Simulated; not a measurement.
**ZrN₂ (quintet): PBE, r2SCAN, PBE0, B3LYP, BHLYP, wB97M-V over vertical spin and charge gaps, def2-SVP**

How well do these functionals follow the top wave-function level for ZrN₂ (quintet) over vertical spin and charge gaps?

The runs use an electronic-structure code, Gaussian basis; def2-SVP, all electrons in the functionals.

To be run: PBE, r2SCAN, PBE0, B3LYP, BHLYP, wB97M-V, at charge 0, quintet; charge 0, triplet; charge 0, septet; charge 1, quartet; charge 1, sextet (not every functional at every point).

15 further runs of the same task are left out: 12 for a known fault of the program, 3 set aside as unsound or not needed.

## 1. The geometry

The geometry is a PBE0/def2-TZVP stationary point (not a proven minimum). No spin-orbit coupling is included. Elements past krypton take def2 core potentials.

3 atoms, charge 0, spin multiplicity 5.

Atoms are counted from 1 here; the program's logs count them from 0.

Bond lengths: Zr1–N2 2.070 Å, N2–N3 1.130 Å. Angles: Zr1–N2–N3 180.0°.

As a file:

```
atom    x (Å)    y (Å)     z (Å)
 Zr1  0.00000  0.00000   1.75620
  N2  0.00000  0.00000  -0.31330
  N3  0.00000  0.00000  -1.44290
```

No dispersion term is added; wB97M-V holds VV10 nonlocal correlation. B3LYP takes the VWN-RPA correlation.

The geometry shown and the zero of energy belong to the point charge 0, quintet. The yardstick, UCCSD(T), and other wave-function levels (R restricted, U unrestricted, valence and pair active spaces) come from earlier runs.

## 2. PBE, charge 0, quintet

File in.yaml:

```yaml
crystal:
  periodic: [false, false, false]
  atoms:
    - {symbol: Zr, position_ang: [0.000000, 0.000000, 1.756200]}
    - {symbol: N, position_ang: [0.000000, 0.000000, -0.313300]}
    - {symbol: N, position_ang: [0.000000, 0.000000, -1.442900]}
basis:
  gaussian: {orbitals: def2-SVP}
magnetization: {spin_polarized: true, initial_magnetization: 4}
hamiltonian: {xc: {name: PBE}}
output: {orbitals: {seedname: orbitals}}
```

Run with:

```
$ dft run in.yaml --threads 1 --pin off --events-out ev --progress --plain --max-ram 2816MiB --backend cpu
```

The program printed, cut to the lines that bear on the results:

```text
Functional definition: PBE
  name "PBE"
  cite "Perdew, Burke & Ernzerhof, Phys. Rev. Lett. 77, 3865 (1996) doi:10.1103/PhysRevLett.77.3865"
  parent pbe
[...]
622 factors; their error is unknown
[...]
mean field -4252.15326301 eV, -156.2637502025 hartree, gradient 9.5e-6 eV, S^2 6.006014; 9 other end points of the search recorded, 0 dependent functions left out
reference -4252.15330563 eV, -156.2637517688 hartree; 15, 11 occupied and 44, 48 virtual orbitals, 622 factors
Total energy: -4252.15330563 eV, -156.2637517688 hartree
```

Run time: 9.5 s. Hardware: 1 thread of AMD EPYC 7R13, shared host.

From the report: ⟨S²⟩ of the determinant 6.006 (pure quintet: 6.00).

## 3. PBE, charge 0, triplet

Changes to in.yaml since step 2:

```diff
@@ -8,3 +8,3 @@
   gaussian: {orbitals: def2-SVP}
-magnetization: {spin_polarized: true, initial_magnetization: 4}
+magnetization: {spin_polarized: true, initial_magnetization: 2}
 hamiltonian: {xc: {name: PBE}}
```

Same command.

The program printed, cut to the lines that bear on the results:

```text
Functional definition: PBE
  name "PBE"
  cite "Perdew, Burke & Ernzerhof, Phys. Rev. Lett. 77, 3865 (1996) doi:10.1103/PhysRevLett.77.3865"
  parent pbe
[...]
622 factors; their error is unknown
[...]
mean field -4251.97184912 eV, -156.2570833651 hartree, gradient 4.2e-6 eV, S^2 2.630235; 26 other end points of the search recorded, 0 dependent functions left out
reference -4251.97188719 eV, -156.2570847641 hartree; 14, 12 occupied and 45, 47 virtual orbitals, 622 factors
Total energy: -4251.97188719 eV, -156.2570847641 hartree
```

Run time: 31 s. Hardware: 1 thread of AMD EPYC 7R13, shared host.

From the report: ⟨S²⟩ of the determinant 2.630 (pure triplet: 2.00). The determinant is far from a pure spin state, so its energy mixes those of several spin states (harmless only where they are near-degenerate, as at dissociation).

From charge 0, quintet: +17.5 kJ/mol.

## 4. PBE, charge 0, septet

Changes to in.yaml since step 3:

```diff
@@ -8,3 +8,3 @@
   gaussian: {orbitals: def2-SVP}
-magnetization: {spin_polarized: true, initial_magnetization: 2}
+magnetization: {spin_polarized: true, initial_magnetization: 6}
 hamiltonian: {xc: {name: PBE}}
```

Same command.

The program printed, cut to the lines that bear on the results:

```text
Functional definition: PBE
  name "PBE"
  cite "Perdew, Burke & Ernzerhof, Phys. Rev. Lett. 77, 3865 (1996) doi:10.1103/PhysRevLett.77.3865"
  parent pbe
[...]
622 factors; their error is unknown
[...]
mean field -4245.14436773 eV, -156.0061780519 hartree, gradient 5.1e-6 eV, S^2 12.006146; 14 other end points of the search recorded, 0 dependent functions left out
reference -4245.14441019 eV, -156.0061796124 hartree; 16, 10 occupied and 43, 49 virtual orbitals, 622 factors
Total energy: -4245.14441019 eV, -156.0061796124 hartree
```

It took 14 s on 1 thread of AMD EPYC 7R13, shared host.

From the report: ⟨S²⟩ of the determinant 12.006 (pure septet: 12.00).

From charge 0, quintet: +676.3 kJ/mol.

## 5. PBE, charge 1, quartet

Changes to in.yaml since step 4:

```diff
@@ -8,3 +8,4 @@
   gaussian: {orbitals: def2-SVP}
-magnetization: {spin_polarized: true, initial_magnetization: 6}
+total_charge: 1
+magnetization: {spin_polarized: true, initial_magnetization: 3}
 hamiltonian: {xc: {name: PBE}}
```

The command is unchanged.

The program printed, cut to the lines that bear on the results:

```text
Functional definition: PBE
  name "PBE"
  cite "Perdew, Burke & Ernzerhof, Phys. Rev. Lett. 77, 3865 (1996) doi:10.1103/PhysRevLett.77.3865"
  parent pbe
[...]
622 factors; their error is unknown
[...]
mean field -4245.48868941 eV, -156.0188316401 hartree, gradient 4.4e-6 eV, S^2 3.756254; 22 other end points of the search recorded, 0 dependent functions left out
reference -4245.48873817 eV, -156.0188334322 hartree; 14, 11 occupied and 45, 48 virtual orbitals, 622 factors
Total energy: -4245.48873817 eV, -156.0188334322 hartree
```

It took 27 s on 1 thread of AMD EPYC 7R13, shared host.

From the report: ⟨S²⟩ of the determinant 3.756 (pure quartet: 3.75).

From charge 0, quintet: +643.0 kJ/mol.

## 6. PBE, charge 1, sextet

Changes to in.yaml since step 5:

```diff
@@ -9,3 +9,3 @@
 total_charge: 1
-magnetization: {spin_polarized: true, initial_magnetization: 3}
+magnetization: {spin_polarized: true, initial_magnetization: 5}
 hamiltonian: {xc: {name: PBE}}
```

Same command.

The program printed, cut to the lines that bear on the results:

```text
Functional definition: PBE
  name "PBE"
  cite "Perdew, Burke & Ernzerhof, Phys. Rev. Lett. 77, 3865 (1996) doi:10.1103/PhysRevLett.77.3865"
  parent pbe
[...]
622 factors; their error is unknown
[...]
mean field -4239.61430270 eV, -155.8029519106 hartree, gradient 2.2e-5 eV, S^2 8.760055; 9 other end points of the search recorded, 0 dependent functions left out
reference -4239.61435185 eV, -155.8029537168 hartree; 15, 10 occupied and 44, 49 virtual orbitals, 622 factors
Total energy: -4239.61435185 eV, -155.8029537168 hartree
```

Wall time 18 s (1 thread of AMD EPYC 7R13, shared host).

From the report: ⟨S²⟩ of the determinant 8.760 (pure sextet: 8.75).

From charge 0, quintet: +1209.8 kJ/mol.

## 7. r2SCAN, charge 0, quintet

File in.yaml:

```yaml
crystal:
  periodic: [false, false, false]
  atoms:
    - {symbol: Zr, position_ang: [0.000000, 0.000000, 1.756200]}
    - {symbol: N, position_ang: [0.000000, 0.000000, -0.313300]}
    - {symbol: N, position_ang: [0.000000, 0.000000, -1.442900]}
basis:
  gaussian: {orbitals: def2-SVP}
magnetization: {spin_polarized: true, initial_magnetization: 4}
hamiltonian: {xc: {name: r2SCAN}}
output: {forces: true}
```

Launched as before.

The program printed:

```text
Functional definition: r2SCAN
  name "r2SCAN"
  cite "Furness, Kaplan, Ning, Perdew & Sun, J. Phys. Chem. Lett. 11, 8208 (2020) doi:10.1021/acs.jpclett.0c02405"
  cite "Furness, Kaplan, Ning, Perdew & Sun, J. Phys. Chem. Lett. 11, 9248 (2020) doi:10.1021/acs.jpclett.0c03077"
  parent r2scan
  parameter k0 = 0.174
  parameter k1 = 0.065
  parameter a1 = 4.9479
  exchange = r2scan_x(k0 = k0, k1 = k1, a1 = a1)
  correlation = r2scan_c
622 factors; their error is unknown
mean field evaluation 1: about -4243.6082 eV, gradient 4.0e1 eV
mean field evaluation 2: about -3870.2002 eV, gradient 1.9e2 eV
mean field evaluation 4: about -4250.6079 eV, gradient 2.5e1 eV
mean field evaluation 8: about -4254.1355 eV, gradient 1.8e-1 eV
mean field evaluation 16: about -4254.1101 eV, gradient 7.4e-4 eV
mean field evaluation 32: about -4254.0729 eV, gradient 3.2e0 eV
mean field evaluation 64: about -4254.1101 eV, gradient 4.5e-5 eV
mean field evaluation 96: about -4253.9385 eV, gradient 1.5e0 eV
mean field -4254.11016492 eV, -156.3356650215 hartree, gradient 1.2e-5 eV, S^2 6.015536; 9 other end points of the search recorded, 0 dependent functions left out
the calculation of the forces begins
reference -4254.11019165 eV, -156.3356660038 hartree; 15, 11 occupied and 44, 48 virtual orbitals, 622 factors
Total energy: -4254.11019165 eV, -156.3356660038 hartree
Atom 0 at     0.000000     0.000000     1.756200 Å, force     0.000000    -0.000000     0.199702 eV/Å
Atom 1 at     0.000000     0.000000    -0.313300 Å, force    -0.000000     0.000000     1.871511 eV/Å
Atom 2 at     0.000000     0.000000    -1.442900 Å, force     0.000000    -0.000000    -2.071213 eV/Å
Dipole moment:    -0.000000     0.000000     0.617016 e Å
```

Run time: 19 s. Hardware: 1 thread of AMD EPYC 7R13, shared host.

From the report: ⟨S²⟩ of the determinant 6.016 (pure quintet: 6.00).

## 8. r2SCAN, charge 0, triplet

Changes to in.yaml since step 7:

```diff
@@ -8,4 +8,3 @@
   gaussian: {orbitals: def2-SVP}
-magnetization: {spin_polarized: true, initial_magnetization: 4}
+magnetization: {spin_polarized: true, initial_magnetization: 2}
 hamiltonian: {xc: {name: r2SCAN}}
-output: {forces: true}
```

The command is unchanged.

The program printed, cut to the lines that bear on the results:

```text
Functional definition: r2SCAN
  name "r2SCAN"
  cite "Furness, Kaplan, Ning, Perdew & Sun, J. Phys. Chem. Lett. 11, 8208 (2020) doi:10.1021/acs.jpclett.0c02405"
  cite "Furness, Kaplan, Ning, Perdew & Sun, J. Phys. Chem. Lett. 11, 9248 (2020) doi:10.1021/acs.jpclett.0c03077"
  parent r2scan
[...]
622 factors; their error is unknown
[...]
mean field -4253.73691427 eV, -156.3219483129 hartree, gradient 8.9e-6 eV, S^2 2.808602; 28 other end points of the search recorded, 0 dependent functions left out
reference -4253.73694021 eV, -156.3219492663 hartree; 14, 12 occupied and 45, 47 virtual orbitals, 622 factors
Total energy: -4253.73694021 eV, -156.3219492663 hartree
```

It took 77 s on 1 thread of AMD EPYC 7R13, shared host; peak memory 0.25 GiB.

From the report: ⟨S²⟩ of the determinant 2.809 (pure triplet: 2.00). The determinant is far from a pure spin state, so its energy mixes those of several spin states (harmless only where they are near-degenerate, as at dissociation).

From charge 0, quintet: +36.0 kJ/mol.

## 9. r2SCAN, charge 0, septet

Changes to in.yaml since step 8:

```diff
@@ -8,3 +8,4 @@
   gaussian: {orbitals: def2-SVP}
-magnetization: {spin_polarized: true, initial_magnetization: 2}
+magnetization: {spin_polarized: true, initial_magnetization: 6}
 hamiltonian: {xc: {name: r2SCAN}}
+output: {forces: true}
```

Same command.

The program printed:

```text
Functional definition: r2SCAN
  name "r2SCAN"
  cite "Furness, Kaplan, Ning, Perdew & Sun, J. Phys. Chem. Lett. 11, 8208 (2020) doi:10.1021/acs.jpclett.0c02405"
  cite "Furness, Kaplan, Ning, Perdew & Sun, J. Phys. Chem. Lett. 11, 9248 (2020) doi:10.1021/acs.jpclett.0c03077"
  parent r2scan
  parameter k0 = 0.174
  parameter k1 = 0.065
  parameter a1 = 4.9479
  exchange = r2scan_x(k0 = k0, k1 = k1, a1 = a1)
  correlation = r2scan_c
622 factors; their error is unknown
mean field evaluation 1: about -4243.2016 eV, gradient 2.9e1 eV
mean field evaluation 2: about -4220.3066 eV, gradient 7.2e1 eV
mean field evaluation 4: about -4247.0778 eV, gradient 2.7e0 eV
mean field evaluation 8: about -4247.1294 eV, gradient 1.6e-1 eV
mean field evaluation 16: about -4247.1031 eV, gradient 1.0e-4 eV
mean field evaluation 32: about -4247.1030 eV, gradient 3.4e-3 eV
mean field evaluation 64: about -4246.6460 eV, gradient 4.1e-2 eV
mean field evaluation 96: about -4246.6195 eV, gradient 6.6e-1 eV
mean field evaluation 128: about -4243.6170 eV, gradient 1.2e1 eV
mean field evaluation 160: about -4246.3040 eV, gradient 1.4e0 eV
mean field evaluation 192: about -4246.5650 eV, gradient 7.5e-2 eV
mean field -4247.10306922 eV, -156.0781590041 hartree, gradient 1.1e-9 eV, S^2 12.013350; 15 other end points of the search recorded, 0 dependent functions left out
the calculation of the forces begins
reference -4247.10309345 eV, -156.0781598943 hartree; 16, 10 occupied and 43, 49 virtual orbitals, 622 factors
Total energy: -4247.10309345 eV, -156.0781598943 hartree
Atom 0 at     0.000000     0.000000     1.756200 Å, force    -0.000000    -0.000000    -0.259510 eV/Å
Atom 1 at     0.000000     0.000000    -0.313300 Å, force    -0.000000     0.000000    11.442469 eV/Å
Atom 2 at     0.000000     0.000000    -1.442900 Å, force     0.000000    -0.000000   -11.182959 eV/Å
Dipole moment:    -0.000000     0.000000     0.100563 e Å
```

It took 64 s on 1 thread of AMD EPYC 7R13, shared host.

From the report: ⟨S²⟩ of the determinant 12.013 (pure septet: 12.00).

From charge 0, quintet: +676.1 kJ/mol.

## 10. r2SCAN, charge 1, quartet

Changes to in.yaml since step 9:

```diff
@@ -8,4 +8,4 @@
   gaussian: {orbitals: def2-SVP}
-magnetization: {spin_polarized: true, initial_magnetization: 6}
+total_charge: 1
+magnetization: {spin_polarized: true, initial_magnetization: 3}
 hamiltonian: {xc: {name: r2SCAN}}
-output: {forces: true}
```

The command is unchanged.

The program printed, cut to the lines that bear on the results:

```text
Functional definition: r2SCAN
  name "r2SCAN"
  cite "Furness, Kaplan, Ning, Perdew & Sun, J. Phys. Chem. Lett. 11, 8208 (2020) doi:10.1021/acs.jpclett.0c02405"
  cite "Furness, Kaplan, Ning, Perdew & Sun, J. Phys. Chem. Lett. 11, 9248 (2020) doi:10.1021/acs.jpclett.0c03077"
  parent r2scan
[...]
622 factors; their error is unknown
[...]
mean field -4247.44466405 eV, -156.0907123824 hartree, gradient 1.1e-6 eV, S^2 3.767536; 16 other end points of the search recorded, 0 dependent functions left out
reference -4247.44468577 eV, -156.0907131808 hartree; 14, 11 occupied and 45, 48 virtual orbitals, 622 factors
Total energy: -4247.44468577 eV, -156.0907131808 hartree
```

It took 39 s on 1 thread of AMD EPYC 7R13, shared host.

From the report: ⟨S²⟩ of the determinant 3.768 (pure quartet: 3.75).

From charge 0, quintet: +643.1 kJ/mol.

## 11. r2SCAN, charge 1, sextet

Changes to in.yaml since step 10:

```diff
@@ -9,3 +9,4 @@
 total_charge: 1
-magnetization: {spin_polarized: true, initial_magnetization: 3}
+magnetization: {spin_polarized: true, initial_magnetization: 5}
 hamiltonian: {xc: {name: r2SCAN}}
+output: {forces: true}
```

Same command.

The program printed:

```text
Functional definition: r2SCAN
  name "r2SCAN"
  cite "Furness, Kaplan, Ning, Perdew & Sun, J. Phys. Chem. Lett. 11, 8208 (2020) doi:10.1021/acs.jpclett.0c02405"
  cite "Furness, Kaplan, Ning, Perdew & Sun, J. Phys. Chem. Lett. 11, 9248 (2020) doi:10.1021/acs.jpclett.0c03077"
  parent r2scan
  parameter k0 = 0.174
  parameter k1 = 0.065
  parameter a1 = 4.9479
  exchange = r2scan_x(k0 = k0, k1 = k1, a1 = a1)
  correlation = r2scan_c
622 factors; their error is unknown
mean field evaluation 1: about -4222.6132 eV, gradient 5.5e1 eV
mean field evaluation 2: about -3939.0355 eV, gradient 1.8e2 eV
mean field evaluation 4: about -4219.1530 eV, gradient 6.0e1 eV
mean field evaluation 8: about -4241.6669 eV, gradient 3.6e-1 eV
mean field evaluation 16: about -4241.6398 eV, gradient 1.8e-3 eV
mean field evaluation 32: about -4240.0376 eV, gradient 2.7e0 eV
mean field evaluation 64: about -4241.6397 eV, gradient 7.0e-6 eV
mean field -4241.63976787 eV, -155.8773863824 hartree, gradient 5.7e-6 eV, S^2 8.772333; 10 other end points of the search recorded, 0 dependent functions left out
the calculation of the forces begins
reference -4241.63978908 eV, -155.8773871621 hartree; 15, 10 occupied and 44, 49 virtual orbitals, 622 factors
Total energy: -4241.63978908 eV, -155.8773871621 hartree
Atom 0 at     0.000000     0.000000     1.756200 Å, force    -0.000000    -0.000000    -0.979315 eV/Å
Atom 1 at     0.000000     0.000000    -0.313300 Å, force     0.000000     0.000000     9.190845 eV/Å
Atom 2 at     0.000000     0.000000    -1.442900 Å, force     0.000000    -0.000000    -8.211530 eV/Å
Dipole moment:    -0.000000     0.000000     0.198254 e Å
```

Wall time 29 s (1 thread of AMD EPYC 7R13, shared host).

From the report: ⟨S²⟩ of the determinant 8.772 (pure sextet: 8.75).

From charge 0, quintet: +1203.2 kJ/mol.

## 12. PBE0, charge 0, quintet

Changes to in.yaml since step 11:

```diff
@@ -8,5 +8,4 @@
   gaussian: {orbitals: def2-SVP}
-total_charge: 1
-magnetization: {spin_polarized: true, initial_magnetization: 5}
-hamiltonian: {xc: {name: r2SCAN}}
-output: {forces: true}
+magnetization: {spin_polarized: true, initial_magnetization: 4}
+hamiltonian: {xc: {name: PBE0}}
+output: {forces: true, orbitals: {seedname: orbitals}}
```

Same command.

The program printed:

```text
Functional definition: PBE0
  name "PBE0"
  cite "Adamo & Barone, J. Chem. Phys. 110, 6158 (1999) doi:10.1063/1.478522"
  cite "Perdew, Burke & Ernzerhof, Phys. Rev. Lett. 77, 3865 (1996) doi:10.1103/PhysRevLett.77.3865"
  parent pbe
  parameter a = 0.25
  parameter kappa = 0.804
  parameter beta = 0.06672455060314922
  exchange = (1 - a)*pbe_x(kappa = kappa, mu = beta*pi^2/3) + a*exact_x
  correlation = pbe_c(beta = beta)
614 factors; integrals over basis functions are off by at most 1.4e-3 eV
mean field evaluation 1: about -4241.2162 eV, gradient 3.8e1 eV
mean field evaluation 2: about -3942.9187 eV, gradient 1.9e2 eV
mean field evaluation 4: about -4248.9868 eV, gradient 1.9e1 eV
mean field evaluation 8: about -4251.1995 eV, gradient 6.4e-1 eV
mean field evaluation 16: about -4251.2033 eV, gradient 5.9e-4 eV
mean field evaluation 32: about -4251.0926 eV, gradient 1.1e0 eV
mean field -4251.20332837 eV, -156.2288407486 hartree, gradient 4.0e-5 eV, S^2 6.018217; 4 other end points of the search recorded, 0 dependent functions left out
the calculation of the forces begins
reference -4251.20335930 eV, -156.2288418851 hartree; 15, 11 occupied and 44, 48 virtual orbitals, 614 factors
Total energy: -4251.20335930 eV, -156.2288418851 hartree
Atom 0 at     0.000000     0.000000     1.756200 Å, force     0.000000     0.000000     0.072706 eV/Å
Atom 1 at     0.000000     0.000000    -0.313300 Å, force    -0.000000    -0.000000     0.945977 eV/Å
Atom 2 at     0.000000     0.000000    -1.442900 Å, force     0.000000     0.000000    -1.018683 eV/Å
Dipole moment:    -0.000000     0.000000     0.601505 e Å
```

Run time: 3.1 s. Hardware: 1 thread of AMD EPYC 7R13, shared host.

From the report: ⟨S²⟩ of the determinant 6.018 (pure quintet: 6.00).

[end of part 1 of 3]
